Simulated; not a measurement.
# GeH4 (triplet): inputs that go wrong, part 2 of 2

Gaussian basis; the settings change from run to run. Earlier steps stand in the parts before.

**6. Input 5**

Contents of in.yaml:

```yaml
crystal:
  periodic: [false, false, false]
  atoms:
    - {symbol: Ge, position_ang: [0.000000, 0.000000, 0.000000]}
    - {symbol: H, position_ang: [0.884324, 0.887199, 0.886047]}
    - {symbol: H, position_ang: [-0.887886, -0.884021, 0.885661]}
    - {symbol: H, position_ang: [-0.883825, 0.884513, -0.889224]}
    - {symbol: H, position_ang: [0.887387, -0.887691, -0.882484]}
basis:
  gaussian: {orbitals: 6-31G}
magnetization: {spin_polarized: false, initial_magnetization: 2}
correlation: {method: fic_mrcisd_q_relaxed, electrons: outside_noble_gas, active_space: {window: {electrons: 8, orbitals: 7}, states: [{multiplicity: 3, weights: [0.5, 0.5, 1, 1]}]}}
accuracy: high
```

The run is started by

```
dft run in.yaml --threads 1 --pin off --events-out ev --progress --plain --max-ram 2393MiB
```

The program printed:

```text
Functional definition: HF
  name "HF"
  cite "Fock, Z. Phys. 61, 126 (1930) doi:10.1007/BF01340294"
  parent pbe
  exchange = exact_x
  correlation = 0
673 factors; integrals over basis functions are off by at most 4.0e-9 eV
mean field evaluation 1: about -56515.7673 eV, gradient 1.2e1 eV
mean field evaluation 2: about -56515.8521 eV, gradient 1.2e1 eV
mean field evaluation 4: about -56516.9135 eV, gradient 1.9e0 eV
mean field evaluation 8: about -56517.0740 eV, gradient 9.0e-1 eV
mean field evaluation 16: about -56517.1230 eV, gradient 1.0e-2 eV
mean field evaluation 32: about -56517.1230 eV, gradient 2.3e-7 eV
mean field evaluation 64: about -56517.1230 eV, gradient 5.1e-6 eV
mean field evaluation 96: about -56516.8194 eV, gradient 1.7e-3 eV
mean field evaluation 128: about -56516.3736 eV, gradient 1.9e-4 eV
mean field evaluation 160: about -56516.4623 eV, gradient 8.5e-1 eV
mean field evaluation 192: about -56517.7282 eV, gradient 2.0e0 eV
mean field evaluation 224: about -56517.1228 eV, gradient 5.4e-2 eV
mean field evaluation 256: about -56516.3276 eV, gradient 4.7e-1 eV
mean field evaluation 288: about -56517.8093 eV, gradient 1.6e0 eV
mean field evaluation 320: about -56517.1230 eV, gradient 3.7e-6 eV
mean field -56517.86552978 eV, -2076.9932490343 hartree, gradient 2.4e-8 eV, S^2 2.000000; 19 other end points of the search recorded, 0 dependent functions left out
reference -56517.12300839 eV, -2076.9659618765 hartree; 19, 17 occupied and 18, 20 virtual orbitals, 673 factors
state -56518.53415800 eV, -2077.0178206680 hartree
state -56518.21574587 eV, -2077.0061192380 hartree
state -56518.21272612 eV, -2077.0060082643 hartree
state -56516.88949277 eV, -2076.9573803357 hartree
contracted CI cycle   1: correlation -0.00000000 eV, -0.0000000000 hartree, residual 8.78e0 eV
contracted CI cycle   2: correlation -1.45205444 eV, -0.0533620163 hartree, residual 1.93e0 eV
contracted CI cycle   3: correlation -1.54068899 eV, -0.0566192761 hartree, residual 6.19e-1 eV
contracted CI cycle   4: correlation -1.55105858 eV, -0.0570003516 hartree, residual 2.64e-1 eV
contracted CI cycle   5: correlation -1.55379148 eV, -0.0571007838 hartree, residual 1.61e-1 eV
contracted CI cycle   6: correlation -1.55519512 eV, -0.0571523664 hartree, residual 1.51e-1 eV
contracted CI cycle   7: correlation -1.55606257 eV, -0.0571842447 hartree, residual 9.29e-2 eV
contracted CI cycle   8: correlation -1.55633851 eV, -0.0571943854 hartree, residual 4.43e-2 eV
contracted CI cycle   9: correlation -1.55643552 eV, -0.0571979505 hartree, residual 3.29e-2 eV
contracted CI cycle  10: correlation -1.55649043 eV, -0.0571999682 hartree, residual 2.46e-2 eV
contracted CI cycle  11: correlation -1.55650929 eV, -0.0572006614 hartree, residual 1.24e-2 eV
contracted CI cycle  12: correlation -1.55651368 eV, -0.0572008226 hartree, residual 5.39e-3 eV
contracted CI cycle  13: correlation -1.55651442 eV, -0.0572008500 hartree, residual 2.10e-3 eV
contracted CI cycle  14: correlation -1.55651456 eV, -0.0572008549 hartree, residual 9.92e-4 eV
contracted CI cycle  15: correlation -1.55651461 eV, -0.0572008570 hartree, residual 9.01e-4 eV
contracted CI cycle  16: correlation -1.55651466 eV, -0.0572008587 hartree, residual 8.65e-4 eV
contracted CI cycle  17: correlation -1.55651469 eV, -0.0572008598 hartree, residual 5.15e-4 eV
contracted CI cycle  18: correlation -1.55651470 eV, -0.0572008601 hartree, residual 2.15e-4 eV
contracted CI cycle  19: correlation -1.55651470 eV, -0.0572008602 hartree, residual 9.08e-5 eV
contracted CI cycle  20: correlation -1.55651470 eV, -0.0572008602 hartree, residual 4.23e-5 eV
contracted CI cycle  21: correlation -1.55651470 eV, -0.0572008602 hartree, residual 2.69e-5 eV
contracted CI cycle  22: correlation -1.55651470 eV, -0.0572008602 hartree, residual 1.65e-5 eV
contracted CI cycle  23: correlation -1.55651470 eV, -0.0572008602 hartree, residual 7.68e-6 eV
contracted CI cycle  24: correlation -1.55651470 eV, -0.0572008602 hartree, residual 3.18e-6 eV
contracted CI cycle  25: correlation -1.55651470 eV, -0.0572008602 hartree, residual 1.23e-6 eV
state -56518.53415800 eV, -2077.0178206680 hartree; corrected -56520.16954133 eV, -2077.0779198970 hartree
contracted CI cycle   1: correlation 0.00000000 eV, 0.0000000000 hartree, residual 8.98e0 eV
contracted CI cycle   2: correlation -1.55475480 eV, -0.0571361851 hartree, residual 2.01e0 eV
contracted CI cycle   3: correlation -1.65990115 eV, -0.0610002420 hartree, residual 8.11e-1 eV
contracted CI cycle   4: correlation -1.67825924 eV, -0.0616748894 hartree, residual 4.13e-1 eV
contracted CI cycle   5: correlation -1.68683207 eV, -0.0619899351 hartree, residual 3.14e-1 eV
contracted CI cycle   6: correlation -1.69098987 eV, -0.0621427317 hartree, residual 2.15e-1 eV
contracted CI cycle   7: correlation -1.69232797 eV, -0.0621919059 hartree, residual 8.99e-2 eV
contracted CI cycle   8: correlation -1.69253487 eV, -0.0621995091 hartree, residual 3.54e-2 eV
contracted CI cycle   9: correlation -1.69258370 eV, -0.0622013036 hartree, residual 2.32e-2 eV
contracted CI cycle  10: correlation -1.69262165 eV, -0.0622026984 hartree, residual 2.64e-2 eV
contracted CI cycle  11: correlation -1.69266764 eV, -0.0622043884 hartree, residual 2.56e-2 eV
contracted CI cycle  12: correlation -1.69269639 eV, -0.0622054450 hartree, residual 1.61e-2 eV
contracted CI cycle  13: correlation -1.69270570 eV, -0.0622057870 hartree, residual 9.51e-3 eV
contracted CI cycle  14: correlation -1.69270940 eV, -0.0622059232 hartree, residual 5.98e-3 eV
contracted CI cycle  15: correlation -1.69271087 eV, -0.0622059773 hartree, residual 3.69e-3 eV
contracted CI cycle  16: correlation -1.69271133 eV, -0.0622059939 hartree, residual 1.95e-3 eV
contracted CI cycle  17: correlation -1.69271144 eV, -0.0622059979 hartree, residual 9.31e-4 eV
contracted CI cycle  18: correlation -1.69271146 eV, -0.0622059988 hartree, residual 4.10e-4 eV
contracted CI cycle  19: correlation -1.69271146 eV, -0.0622059990 hartree, residual 1.97e-4 eV
contracted CI cycle  20: correlation -1.69271147 eV, -0.0622059990 hartree, residual 1.40e-4 eV
contracted CI cycle  21: correlation -1.69271147 eV, -0.0622059991 hartree, residual 1.15e-4 eV
contracted CI cycle  22: correlation -1.69271147 eV, -0.0622059991 hartree, residual 8.87e-5 eV
contracted CI cycle  23: correlation -1.69271147 eV, -0.0622059991 hartree, residual 5.74e-5 eV
contracted CI cycle  24: correlation -1.69271147 eV, -0.0622059991 hartree, residual 3.01e-5 eV
contracted CI cycle  25: correlation -1.69271147 eV, -0.0622059991 hartree, residual 1.46e-5 eV
contracted CI cycle  26: correlation -1.69271147 eV, -0.0622059991 hartree, residual 8.83e-6 eV
contracted CI cycle  27: correlation -1.69271147 eV, -0.0622059991 hartree, residual 5.69e-6 eV
contracted CI cycle  28: correlation -1.69271147 eV, -0.0622059991 hartree, residual 3.40e-6 eV
state -56518.21574587 eV, -2077.0061192380 hartree; corrected -56520.01617153 eV, -2077.0722836607 hartree
contracted CI cycle   1: correlation -0.00000000 eV, -0.0000000000 hartree, residual 8.98e0 eV
contracted CI cycle   2: correlation -1.55520187 eV, -0.0571526144 hartree, residual 2.00e0 eV
contracted CI cycle   3: correlation -1.66055997 eV, -0.0610244533 hartree, residual 8.14e-1 eV
contracted CI cycle   4: correlation -1.67969803 eV, -0.0617277642 hartree, residual 4.33e-1 eV
contracted CI cycle   5: correlation -1.68870196 eV, -0.0620586524 hartree, residual 3.07e-1 eV
contracted CI cycle   6: correlation -1.69263266 eV, -0.0622031028 hartree, residual 2.03e-1 eV
contracted CI cycle   7: correlation -1.69381858 eV, -0.0622466846 hartree, residual 8.08e-2 eV
contracted CI cycle   8: correlation -1.69397289 eV, -0.0622523553 hartree, residual 2.76e-2 eV
contracted CI cycle   9: correlation -1.69399366 eV, -0.0622531187 hartree, residual 1.20e-2 eV
contracted CI cycle  10: correlation -1.69399770 eV, -0.0622532672 hartree, residual 5.13e-3 eV
contracted CI cycle  11: correlation -1.69399861 eV, -0.0622533007 hartree, residual 2.55e-3 eV
contracted CI cycle  12: correlation -1.69399887 eV, -0.0622533102 hartree, residual 1.57e-3 eV
contracted CI cycle  13: correlation -1.69399896 eV, -0.0622533134 hartree, residual 9.22e-4 eV
contracted CI cycle  14: correlation -1.69399898 eV, -0.0622533144 hartree, residual 4.48e-4 eV
contracted CI cycle  15: correlation -1.69399899 eV, -0.0622533146 hartree, residual 1.94e-4 eV
contracted CI cycle  16: correlation -1.69399899 eV, -0.0622533147 hartree, residual 8.82e-5 eV
contracted CI cycle  17: correlation -1.69399899 eV, -0.0622533147 hartree, residual 6.52e-5 eV
contracted CI cycle  18: correlation -1.69399899 eV, -0.0622533147 hartree, residual 5.74e-5 eV
contracted CI cycle  19: correlation -1.69399899 eV, -0.0622533147 hartree, residual 4.06e-5 eV
contracted CI cycle  20: correlation -1.69399899 eV, -0.0622533147 hartree, residual 2.41e-5 eV
contracted CI cycle  21: correlation -1.69399899 eV, -0.0622533147 hartree, residual 1.49e-5 eV
contracted CI cycle  22: correlation -1.69399899 eV, -0.0622533147 hartree, residual 9.06e-6 eV
contracted CI cycle  23: correlation -1.69399899 eV, -0.0622533147 hartree, residual 5.61e-6 eV
contracted CI cycle  24: correlation -1.69399899 eV, -0.0622533147 hartree, residual 3.66e-6 eV
contracted CI cycle  25: correlation -1.69399899 eV, -0.0622533147 hartree, residual 2.72e-6 eV
contracted CI cycle  26: correlation -1.69399899 eV, -0.0622533147 hartree, residual 2.55e-6 eV
contracted CI cycle  27: correlation -1.69399899 eV, -0.0622533147 hartree, residual 2.26e-6 eV
contracted CI cycle  28: correlation -1.69399899 eV, -0.0622533147 hartree, residual 1.37e-6 eV
contracted CI cycle  29: correlation -1.69399899 eV, -0.0622533147 hartree, residual 7.44e-7 eV
contracted CI cycle  30: correlation -1.69399899 eV, -0.0622533147 hartree, residual 4.66e-7 eV
contracted CI cycle  31: correlation -1.69399899 eV, -0.0622533147 hartree, residual 4.33e-7 eV
contracted CI cycle  32: correlation -1.69399899 eV, -0.0622533147 hartree, residual 3.25e-7 eV
state -56518.21272612 eV, -2077.0060082643 hartree; corrected -56520.01967561 eV, -2077.0724124333 hartree
contracted CI cycle   1: correlation 0.00000000 eV, 0.0000000000 hartree, residual 9.12e0 eV
contracted CI cycle   2: correlation -1.64936814 eV, -0.0606131613 hartree, residual 2.17e0 eV
contracted CI cycle   3: correlation -1.77114446 eV, -0.0650883586 hartree, residual 7.90e-1 eV
contracted CI cycle   4: correlation -1.78939701 eV, -0.0657591273 hartree, residual 4.10e-1 eV
contracted CI cycle   5: correlation -1.79958328 eV, -0.0661334656 hartree, residual 4.46e-1 eV
contracted CI cycle   6: correlation -1.67087807 eV, -0.0614036365 hartree, residual 3.33e0 eV
contracted CI cycle   7: correlation -1.77064038 eV, -0.0650698336 hartree, residual 4.01e-1 eV
contracted CI cycle   8: correlation -1.77528568 eV, -0.0652405452 hartree, residual 1.78e-1 eV
contracted CI cycle   9: correlation -1.77761581 eV, -0.0653261760 hartree, residual 1.78e-1 eV
contracted CI cycle  10: correlation -1.77975711 eV, -0.0654048674 hartree, residual 1.76e-1 eV
contracted CI cycle  11: correlation -1.78234625 eV, -0.0655000166 hartree, residual 2.10e-1 eV
contracted CI cycle  12: correlation -1.78618686 eV, -0.0656411563 hartree, residual 2.76e-1 eV
contracted CI cycle  13: correlation -1.75362147 eV, -0.0644444002 hartree, residual 1.40e0 eV
contracted CI cycle  14: correlation -1.77877386 eV, -0.0653687336 hartree, residual 2.04e-1 eV
contracted CI cycle  15: correlation -1.78018709 eV, -0.0654206688 hartree, residual 9.23e-2 eV
contracted CI cycle  16: correlation -1.78059221 eV, -0.0654355567 hartree, residual 5.67e-2 eV
contracted CI cycle  17: correlation -1.78086491 eV, -0.0654455784 hartree, residual 6.51e-2 eV
contracted CI cycle  18: correlation -1.78186698 eV, -0.0654824038 hartree, residual 2.10e-1 eV
contracted CI cycle  19: correlation -1.77936839 eV, -0.0653905823 hartree, residual 1.59e-1 eV
contracted CI cycle  20: correlation -1.78008486 eV, -0.0654169120 hartree, residual 6.29e-2 eV
contracted CI cycle  21: correlation -1.78028100 eV, -0.0654241201 hartree, residual 4.61e-2 eV
contracted CI cycle  22: correlation -1.78039947 eV, -0.0654284738 hartree, residual 3.62e-2 eV
contracted CI cycle  23: correlation -1.78048165 eV, -0.0654314936 hartree, residual 3.00e-2 eV
contracted CI cycle  24: correlation -1.78054061 eV, -0.0654336604 hartree, residual 2.76e-2 eV
contracted CI cycle  25: correlation -1.78066854 eV, -0.0654383617 hartree, residual 6.72e-2 eV
contracted CI cycle  26: correlation -1.78031914 eV, -0.0654255217 hartree, residual 6.98e-2 eV
contracted CI cycle  27: correlation -1.78042560 eV, -0.0654294340 hartree, residual 1.98e-2 eV
contracted CI cycle  28: correlation -1.78043894 eV, -0.0654299241 hartree, residual 9.06e-3 eV
contracted CI cycle  29: correlation -1.78044386 eV, -0.0654301050 hartree, residual 7.63e-3 eV
contracted CI cycle  30: correlation -1.78044954 eV, -0.0654303138 hartree, residual 1.05e-2 eV
contracted CI cycle  31: correlation -1.78047478 eV, -0.0654312415 hartree, residual 2.88e-2 eV
contracted CI cycle  32: correlation -1.78040860 eV, -0.0654288093 hartree, residual 3.40e-2 eV
contracted CI cycle  33: correlation -1.78043435 eV, -0.0654297556 hartree, residual 1.13e-2 eV
contracted CI cycle  34: correlation -1.78044147 eV, -0.0654300173 hartree, residual 7.70e-3 eV
contracted CI cycle  35: correlation -1.78044366 eV, -0.0654300978 hartree, residual 3.68e-3 eV
contracted CI cycle  36: correlation -1.78044429 eV, -0.0654301207 hartree, residual 2.47e-3 eV
contracted CI cycle  37: correlation -1.78044482 eV, -0.0654301403 hartree, residual 3.37e-3 eV
contracted CI cycle  38: correlation -1.78041390 eV, -0.0654290041 hartree, residual 1.19e-1 eV
contracted CI cycle  39: correlation -1.78044290 eV, -0.0654300697 hartree, residual 3.11e-3 eV
contracted CI cycle  40: correlation -1.78044326 eV, -0.0654300828 hartree, residual 1.60e-3 eV
contracted CI cycle  41: correlation -1.78044344 eV, -0.0654300896 hartree, residual 1.54e-3 eV
contracted CI cycle  42: correlation -1.78044361 eV, -0.0654300958 hartree, residual 1.38e-3 eV
contracted CI cycle  43: correlation -1.78044373 eV, -0.0654301003 hartree, residual 1.23e-3 eV
contracted CI cycle  44: correlation -1.78044390 eV, -0.0654301065 hartree, residual 2.15e-3 eV
contracted CI cycle  45: correlation -1.78044302 eV, -0.0654300743 hartree, residual 5.86e-3 eV
contracted CI cycle  46: correlation -1.78044352 eV, -0.0654300924 hartree, residual 1.15e-3 eV
contracted CI cycle  47: correlation -1.78044356 eV, -0.0654300939 hartree, residual 4.91e-4 eV
contracted CI cycle  48: correlation -1.78044357 eV, -0.0654300943 hartree, residual 3.25e-4 eV
contracted CI cycle  49: correlation -1.78044358 eV, -0.0654300946 hartree, residual 3.78e-4 eV
contracted CI cycle  50: correlation -1.78044360 eV, -0.0654300955 hartree, residual 8.17e-4 eV
contracted CI cycle  51: correlation -1.78044348 eV, -0.0654300909 hartree, residual 2.10e-3 eV
contracted CI cycle  52: correlation -1.78044355 eV, -0.0654300936 hartree, residual 4.83e-4 eV
contracted CI cycle  53: correlation -1.78044356 eV, -0.0654300940 hartree, residual 3.20e-4 eV
contracted CI cycle  54: correlation -1.78044357 eV, -0.0654300942 hartree, residual 2.58e-4 eV
contracted CI cycle  55: correlation -1.78044357 eV, -0.0654300943 hartree, residual 1.80e-4 eV
contracted CI cycle  56: correlation -1.78044357 eV, -0.0654300944 hartree, residual 1.69e-4 eV
contracted CI cycle  57: correlation -1.78044358 eV, -0.0654300946 hartree, residual 3.37e-4 eV
contracted CI cycle  58: correlation -1.78044355 eV, -0.0654300936 hartree, residual 1.01e-3 eV
contracted CI cycle  59: correlation -1.78044357 eV, -0.0654300942 hartree, residual 2.01e-4 eV
contracted CI cycle  60: correlation -1.78044357 eV, -0.0654300943 hartree, residual 1.38e-4 eV
contracted CI cycle  61: correlation -1.78044357 eV, -0.0654300943 hartree, residual 1.62e-4 eV
contracted CI cycle  62: correlation -1.78044357 eV, -0.0654300944 hartree, residual 1.75e-4 eV
contracted CI cycle  63: correlation -1.78044357 eV, -0.0654300945 hartree, residual 1.43e-4 eV
contracted CI cycle  64: correlation -1.78044357 eV, -0.0654300945 hartree, residual 1.84e-4 eV
contracted CI cycle  65: correlation -1.78044359 eV, -0.0654300951 hartree, residual 1.21e-3 eV
contracted CI cycle  66: correlation -1.78044357 eV, -0.0654300943 hartree, residual 2.25e-4 eV
contracted CI cycle  67: correlation -1.78044357 eV, -0.0654300944 hartree, residual 1.22e-4 eV
contracted CI cycle  68: correlation -1.78044357 eV, -0.0654300944 hartree, residual 9.26e-5 eV
contracted CI cycle  69: correlation -1.78044357 eV, -0.0654300944 hartree, residual 1.11e-4 eV
contracted CI cycle  70: correlation -1.78044357 eV, -0.0654300945 hartree, residual 9.35e-5 eV
contracted CI cycle  71: correlation -1.78044357 eV, -0.0654300945 hartree, residual 8.79e-5 eV
contracted CI cycle  72: correlation -1.78044357 eV, -0.0654300945 hartree, residual 1.76e-4 eV
contracted CI cycle  73: correlation -1.78044357 eV, -0.0654300944 hartree, residual 3.18e-4 eV
contracted CI cycle  74: correlation -1.78044357 eV, -0.0654300944 hartree, residual 8.10e-5 eV
contracted CI cycle  75: correlation -1.78044357 eV, -0.0654300945 hartree, residual 4.67e-5 eV
contracted CI cycle  76: correlation -1.78044357 eV, -0.0654300945 hartree, residual 5.58e-5 eV
contracted CI cycle  77: correlation -1.78044357 eV, -0.0654300945 hartree, residual 5.77e-5 eV
contracted CI cycle  78: correlation -1.78044357 eV, -0.0654300945 hartree, residual 5.17e-5 eV
contracted CI cycle  79: correlation -1.78044357 eV, -0.0654300945 hartree, residual 6.68e-5 eV
contracted CI cycle  80: correlation -1.78044357 eV, -0.0654300943 hartree, residual 8.89e-4 eV
contracted CI cycle  81: correlation -1.78044357 eV, -0.0654300945 hartree, residual 5.86e-5 eV
contracted CI cycle  82: correlation -1.78044357 eV, -0.0654300945 hartree, residual 2.40e-5 eV
contracted CI cycle  83: correlation -1.78044357 eV, -0.0654300945 hartree, residual 1.93e-5 eV
contracted CI cycle  84: correlation -1.78044357 eV, -0.0654300945 hartree, residual 2.06e-5 eV
contracted CI cycle  85: correlation -1.78044357 eV, -0.0654300945 hartree, residual 2.20e-5 eV
contracted CI cycle  86: correlation -1.78044357 eV, -0.0654300945 hartree, residual 3.27e-5 eV
contracted CI cycle  87: correlation -1.78044357 eV, -0.0654300945 hartree, residual 1.57e-4 eV
contracted CI cycle  88: correlation -1.78044357 eV, -0.0654300945 hartree, residual 2.21e-5 eV
contracted CI cycle  89: correlation -1.78044357 eV, -0.0654300945 hartree, residual 1.11e-5 eV
contracted CI cycle  90: correlation -1.78044357 eV, -0.0654300945 hartree, residual 6.82e-6 eV
contracted CI cycle  91: correlation -1.78044357 eV, -0.0654300945 hartree, residual 5.15e-6 eV
contracted CI cycle  92: correlation -1.78044357 eV, -0.0654300945 hartree, residual 7.78e-6 eV
contracted CI cycle  93: correlation -1.78044357 eV, -0.0654300945 hartree, residual 4.27e-5 eV
contracted CI cycle  94: correlation -1.78044357 eV, -0.0654300945 hartree, residual 1.02e-5 eV
contracted CI cycle  95: correlation -1.78044357 eV, -0.0654300945 hartree, residual 5.54e-6 eV
contracted CI cycle  96: correlation -1.78044357 eV, -0.0654300945 hartree, residual 4.04e-6 eV
contracted CI cycle  97: correlation -1.78044357 eV, -0.0654300945 hartree, residual 2.95e-6 eV
contracted CI cycle  98: correlation -1.78044357 eV, -0.0654300945 hartree, residual 2.04e-6 eV
contracted CI cycle  99: correlation -1.78044357 eV, -0.0654300945 hartree, residual 2.73e-6 eV
contracted CI cycle 100: correlation -1.78044357 eV, -0.0654300945 hartree, residual 2.83e-5 eV
contracted CI cycle 101: correlation -1.78044357 eV, -0.0654300945 hartree, residual 3.00e-6 eV
contracted CI cycle 102: correlation -1.78044357 eV, -0.0654300945 hartree, residual 1.27e-6 eV
contracted CI cycle 103: correlation -1.78044357 eV, -0.0654300945 hartree, residual 1.09e-6 eV
contracted CI cycle 104: correlation -1.78044357 eV, -0.0654300945 hartree, residual 8.66e-7 eV
contracted CI cycle 105: correlation -1.78044357 eV, -0.0654300945 hartree, residual 9.80e-7 eV
contracted CI cycle 106: correlation -1.78044357 eV, -0.0654300945 hartree, residual 1.82e-6 eV
contracted CI cycle 107: correlation -1.78044357 eV, -0.0654300945 hartree, residual 4.71e-6 eV
contracted CI cycle 108: correlation -1.78044357 eV, -0.0654300945 hartree, residual 9.98e-7 eV
contracted CI cycle 109: correlation -1.78044357 eV, -0.0654300945 hartree, residual 5.41e-7 eV
contracted CI cycle 110: correlation -1.78044357 eV, -0.0654300945 hartree, residual 3.12e-7 eV
state -56516.88949277 eV, -2076.9573803357 hartree; corrected -56518.80738241 eV, -2077.0278614801 hartree
WARN: part of the search for orbitals was left unfinished (see `second_try_failure`), so a lower minimum may have been missed
WARN: the results are in doubt because the search for orbitals is unfinished: gradient 1.4e-1 eV, tolerance 2.0e-6 eV
WARN: the results are in doubt because the orbitals' stability test didn't confirm a minimum
Total energy: -56519.63997148 eV, -2077.0584585641 hartree
In doubt: the search for orbitals is unfinished: gradient 1.4e-1 eV, tolerance 2.0e-6 eV
In doubt: the orbitals' stability test didn't confirm a minimum
```

Run time: 60 s. Hardware: 1 thread of AMD EPYC 7R43, shared host.

**Diagnosis.** The run did not converge.

**7. How the runs ended**

The summary covers parts 1 to 2.

```csv
input,level,ended,cause,time
1,"CASSCF(4,4)/6-31G",refused,an active space is asked on unrestricted orbitals,0.06 s
2,"NEVPT2(4,4)/6-31G",refused,an active space is asked on a functional's orbitals,0.03 s
3,MP2 on ROHF/def2-mTZVP,refused,the frozen-orbital counts are incomplete or too large,0.09 s
4,'sc_nevpt2'/def2-SVP,refused,this method needs an active space and has none,0.03 s
5,"MRCISD+Q(relaxed)(8,7)/6-31G",not converged,see the log,60 s
```

4 refused, 1 not converged.
